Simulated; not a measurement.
# AlGaH (doublet): correlated methods under varied settings at distance Al1–Ga2 = 3.202 Å

Aim: run AlGaH (doublet) at one geometry under a spread of methods and options, and see what each costs and gives.

Method: the settings change from run to run; program: unnamed code, Gaussian basis.

15 further runs of the same task are left out: 14 that didn't finish, 1 set aside as unsound or not needed.

## 1. What is computed

The geometry derives from a PBE0/def2-TZVP stationary point (not a proven minimum). One bond is set to the value named and the two fragments are kept rigid. No spin-orbit coupling is included. The filled d shell of Ga may be among the frozen orbitals whatever the setting's name suggests; the logs give the count.

3 atoms, charge 0, spin multiplicity 2.

Atoms are counted from 1 here; the program's logs count them from 0.

Bond lengths: Al1–H3 1.622 Å.

## 2. HF/STO-3G

in.yaml reads:

```yaml
crystal:
  periodic: [false, false, false]
  atoms:
    - {symbol: Al, position_ang: [0.000000, 0.000000, 0.526733]}
    - {symbol: Ga, position_ang: [0.000000, 0.000000, -2.675267]}
    - {symbol: H, position_ang: [0.000000, 0.000000, 2.148533]}
basis:
  gaussian: {orbitals: STO-3G, fitting: {mean_field: def2-universal-jkfit}}
magnetization: {spin_polarized: false, initial_magnetization: 1}
hamiltonian: {xc: hf}
output: {forces: true, orbitals: {seedname: orbitals}}
```

Run with:

```sh
$ dft run in.yaml --threads 1 --pin off --events-out ev --progress --plain --max-ram 2393MiB
```

What it wrote:

```text
Functional definition: HF
  name "HF"
  cite "Fock, Z. Phys. 61, 126 (1930) doi:10.1007/BF01340294"
  parent pbe
  exchange = exact_x
  correlation = 0
412 factors; integrals over basis functions are off by at most 1.6e-2 eV
mean field evaluation 1: about -58238.5412 eV, gradient 1.1e1 eV
mean field evaluation 2: about -58239.2017 eV, gradient 2.0e0 eV
mean field evaluation 4: about -58239.3488 eV, gradient 2.0e0 eV
mean field evaluation 8: about -58239.2499 eV, gradient 1.2e1 eV
mean field evaluation 16: about -58240.1334 eV, gradient 1.3e-5 eV
mean field evaluation 32: about -58241.0493 eV, gradient 4.9e0 eV
mean field evaluation 64: about -58243.6710 eV, gradient 3.9e-1 eV
mean field evaluation 96: about -58243.4618 eV, gradient 4.0e0 eV
mean field evaluation 128: about -58243.8268 eV, gradient 5.6e0 eV
mean field evaluation 160: about -58236.8184 eV, gradient 1.6e1 eV
mean field evaluation 192: about -58240.8348 eV, gradient 2.1e-1 eV
mean field evaluation 224: about -58239.7602 eV, gradient 3.6e0 eV
mean field -58244.31479608 eV, -2140.4390893412 hartree, gradient 1.8e-6 eV, S^2 0.750000; 12 other end points of the search recorded, 0 dependent functions left out
the calculation of the forces begins
reference -58244.31479608 eV, -2140.4390893412 hartree; 23, 22 occupied and 5, 6 virtual orbitals, 412 factors
Total energy: -58244.31479608 eV, -2140.4390893412 hartree
Atom 0 at     0.000000     0.000000     0.526733 Å, force    -0.000000    -0.000000    -0.101977 eV/Å
Atom 1 at     0.000000     0.000000    -2.675267 Å, force     0.000000     0.000000     2.051463 eV/Å
Atom 2 at     0.000000     0.000000     2.148533 Å, force    -0.000000     0.000000    -1.949486 eV/Å
Dipole moment:     0.000000     0.000000     0.933560 e Å
```

It took 2.1 s on 1 thread of Arm Neoverse V2, shared host.

## 3. MP2 on ROHF/6-31G

in.yaml reads:

```yaml
crystal:
  periodic: [false, false, false]
  atoms:
    - {symbol: Al, position_ang: [0.000000, 0.000000, 0.526733]}
    - {symbol: Ga, position_ang: [0.000000, 0.000000, -2.675267]}
    - {symbol: H, position_ang: [0.000000, 0.000000, 2.148533]}
basis:
  gaussian: {orbitals: 6-31G}
magnetization: {spin_polarized: false, initial_magnetization: 1}
correlation: {method: mp2, electrons: valence}
```

Launched as before.

What it wrote:

```text
Functional definition: HF
  name "HF"
  cite "Fock, Z. Phys. 61, 126 (1930) doi:10.1007/BF01340294"
  parent pbe
  exchange = exact_x
  correlation = 0
420 factors; integrals over basis functions are off by at most 3.8e-4 eV
mean field evaluation 1: about -58921.0981 eV, gradient 6.5e0 eV
mean field evaluation 2: about -58921.1082 eV, gradient 6.5e0 eV
mean field evaluation 4: about -58921.6192 eV, gradient 1.2e0 eV
mean field evaluation 8: about -58921.6396 eV, gradient 3.6e-1 eV
mean field evaluation 16: about -58921.6540 eV, gradient 1.4e-6 eV
mean field evaluation 32: about -58921.5030 eV, gradient 7.2e-1 eV
mean field -58921.65403374 eV, -2165.3308472083 hartree, gradient 1.4e-6 eV, S^2 0.750000; 6 other end points of the search recorded, 0 dependent functions left out
mean field evaluation 64: about -58921.0942 eV, gradient 4.8e0 eV
mean field evaluation 96: about -58921.6659 eV, gradient 3.2e-2 eV
14 core orbitals not correlated: weight in the atoms' cores, before any rotation towards them, 1.000 or more for the frozen orbitals, at most 0.000 for the correlated occupied ones
reference -58921.65403374 eV, -2165.3308472083 hartree; 9, 8 occupied and 21, 22 virtual orbitals, 420 factors
second order -6.04648043 eV of doubles, -0.00725744 eV of singles
Total energy: -58927.70777160 eV, -2165.5533179715 hartree
```

Run time: 1.5 s. Hardware: 1 thread of Arm Neoverse V2, shared host.

## 4. CASSCF(1,6)/6-31G

in.yaml, as its differences from that of step 3:

```diff
@@ -7,4 +7,5 @@
 basis:
-  gaussian: {orbitals: 6-31G}
+  gaussian: {orbitals: 6-31G, fitting: {mean_field: def2-universal-jkfit}}
 magnetization: {spin_polarized: false, initial_magnetization: 1}
-correlation: {method: mp2, electrons: valence}
+correlation: {active_space: {window: {electrons: 1, orbitals: 6}, states: [{multiplicity: 2, weights: [0.5, 1, 1]}], root: 0}}
+scf: {lower_state_search: full}
```

Launched as before.

What it wrote:

```text
Functional definition: HF
  name "HF"
  cite "Fock, Z. Phys. 61, 126 (1930) doi:10.1007/BF01340294"
  parent pbe
  exchange = exact_x
  correlation = 0
412 factors; integrals over basis functions are off by at most 1.0e-1 eV
mean field evaluation 1: about -58921.1045 eV, gradient 6.5e0 eV
mean field evaluation 2: about -58921.5630 eV, gradient 2.9e0 eV
mean field evaluation 4: about -58921.6285 eV, gradient 5.5e-1 eV
mean field evaluation 8: about -58921.6499 eV, gradient 1.3e-4 eV
mean field evaluation 16: about -58920.5204 eV, gradient 1.0e1 eV
mean field evaluation 32: about -58921.6439 eV, gradient 3.5e-1 eV
mean field evaluation 64: about -58920.3438 eV, gradient 1.8e-4 eV
mean field evaluation 96: about -58921.6442 eV, gradient 2.9e-1 eV
mean field -58921.64987795 eV, -2165.3306944858 hartree, gradient 2.9e-6 eV, S^2 0.750000; 13 other end points of the search recorded, 0 dependent functions left out
reference -58921.64987795 eV, -2165.3306944858 hartree; 23, 22 occupied and 21, 22 virtual orbitals, 412 factors
state -58921.64263451 eV, -2165.3304282945 hartree
state -58921.64263451 eV, -2165.3304282945 hartree
state -58920.32273660 eV, -2165.2819229410 hartree
an earlier search ended where averaged states of different weights were degenerate, so these states were given the mean of their weights and the orbitals were optimised with it
Total energy: -58921.64263451 eV, -2165.3304282945 hartree
```

Wall time 4.3 s (1 thread of Arm Neoverse V2, shared host).

From the report: 6 determinants; active occupations (of the averaged states) 0.40, 0.30, 0.30, 0.00, 0.00, 0.00.

## 5. CCSD(T) on ROHF/6-31G

in.yaml reads:

```yaml
crystal:
  periodic: [false, false, false]
  atoms:
    - {symbol: Al, position_ang: [0.000000, 0.000000, 0.526733]}
    - {symbol: Ga, position_ang: [0.000000, 0.000000, -2.675267]}
    - {symbol: H, position_ang: [0.000000, 0.000000, 2.148533]}
basis:
  gaussian: {orbitals: 6-31G, point_charges: [{charge: 0.50, position_ang: [4.115, -0.875, -0.594]}]}
magnetization: {spin_polarized: false, initial_magnetization: 1}
correlation: {method: ccsd_t, electrons: all, diis_vectors: 2}
```

Same command.

What it wrote:

```text
Functional definition: HF
  name "HF"
  cite "Fock, Z. Phys. 61, 126 (1930) doi:10.1007/BF01340294"
  parent pbe
  exchange = exact_x
  correlation = 0
420 factors; integrals over basis functions are off by at most 3.8e-4 eV
mean field evaluation 1: about -58921.2062 eV, gradient 6.7e0 eV
mean field evaluation 2: about -58921.2168 eV, gradient 6.7e0 eV
mean field evaluation 4: about -58921.7370 eV, gradient 1.2e0 eV
mean field evaluation 8: about -58921.7496 eV, gradient 2.4e-1 eV
mean field evaluation 16: about -58921.7575 eV, gradient 1.5e-6 eV
mean field evaluation 32: about -58921.7575 eV, gradient 5.0e-3 eV
mean field evaluation 64: about -58921.7248 eV, gradient 5.6e-1 eV
mean field evaluation 96: about -58921.5328 eV, gradient 6.2e-1 eV
mean field evaluation 128: about -58921.5743 eV, gradient 1.6e-4 eV
mean field evaluation 160: about -58920.2249 eV, gradient 2.7e-2 eV
mean field evaluation 192: about -58920.2251 eV, gradient 4.4e-2 eV
mean field evaluation 224: about -58919.2327 eV, gradient 1.4e-2 eV
mean field -58921.75752639 eV, -2165.3346504930 hartree, gradient 1.5e-6 eV, S^2 0.750000; 11 other end points of the search recorded, 0 dependent functions left out
mean field evaluation 256: about -58921.7699 eV, gradient 2.3e-4 eV
mean field evaluation 288: about -58921.7377 eV, gradient 3.8e-1 eV
determinant -58921.75752639 eV, -2165.3346504930 hartree, with singles and doubles -58929.34549789 eV, -2165.6135033025 hartree
determinant -58921.57430902 eV, -2165.3279173789 hartree, with singles and doubles -58929.15500771 eV, -2165.6065029173 hartree
determinant -58919.23267469 eV, -2165.2418639044 hartree, with singles and doubles -58927.42467091 eV, -2165.5429142128 hartree
determinant -58921.75752639 eV, -2165.3346504930 hartree, with singles and doubles -58929.34236561 eV, -2165.6133881934 hartree
determinant -58921.57430902 eV, -2165.3279173789 hartree, with singles and doubles -58929.15216095 eV, -2165.6063983009 hartree
mean field evaluation 320: about -58921.7575 eV, gradient 2.2e-3 eV
reference -58921.75752639 eV, -2165.3346504930 hartree; 23, 22 occupied and 21, 22 virtual orbitals, 420 factors
second order -7.49155562 eV of doubles, -0.00696719 eV of singles
cycle   1  -7.58483224 eV  change    7.0e-6 eV  update   5.5e-6
perturbative correction -0.15043071 eV, -0.0055282267 hartree
Total energy: -58929.49278934 eV, -2165.6189161633 hartree
```

Wall time 21 s (1 thread of Arm Neoverse V2, shared host).

From the report: correlation -7.7353 eV; T1 0.020; largest double amplitude 0.09.

## 6. The runs in one table

```csv
level,correlated,functions,energy (eV),time
HF/STO-3G,,28,-58244.3148,2.1 s
MP2 on ROHF/6-31G,valence,44,-58927.7078,1.5 s
"CASSCF(1,6)/6-31G (lowest root of an average)",,44,-58921.6426,4.3 s
CCSD(T) on ROHF/6-31G (beside a point charge),all,44,-58929.4928,21 s
```

## 7. What came out

```
quantity                                                value
    runs                                                    4
quickest                             MP2 on ROHF/6-31G, 1.5 s
 slowest  CCSD(T) on ROHF/6-31G (beside a point charge), 21 s
```

In words: Total energies in different bases, with other cores or another treatment of relativity can't be set against each other. CCSD(T) on ROHF/6-31G (beside a point charge) took 13 times as long as MP2 on ROHF/6-31G; the jobs differ in more than the method.
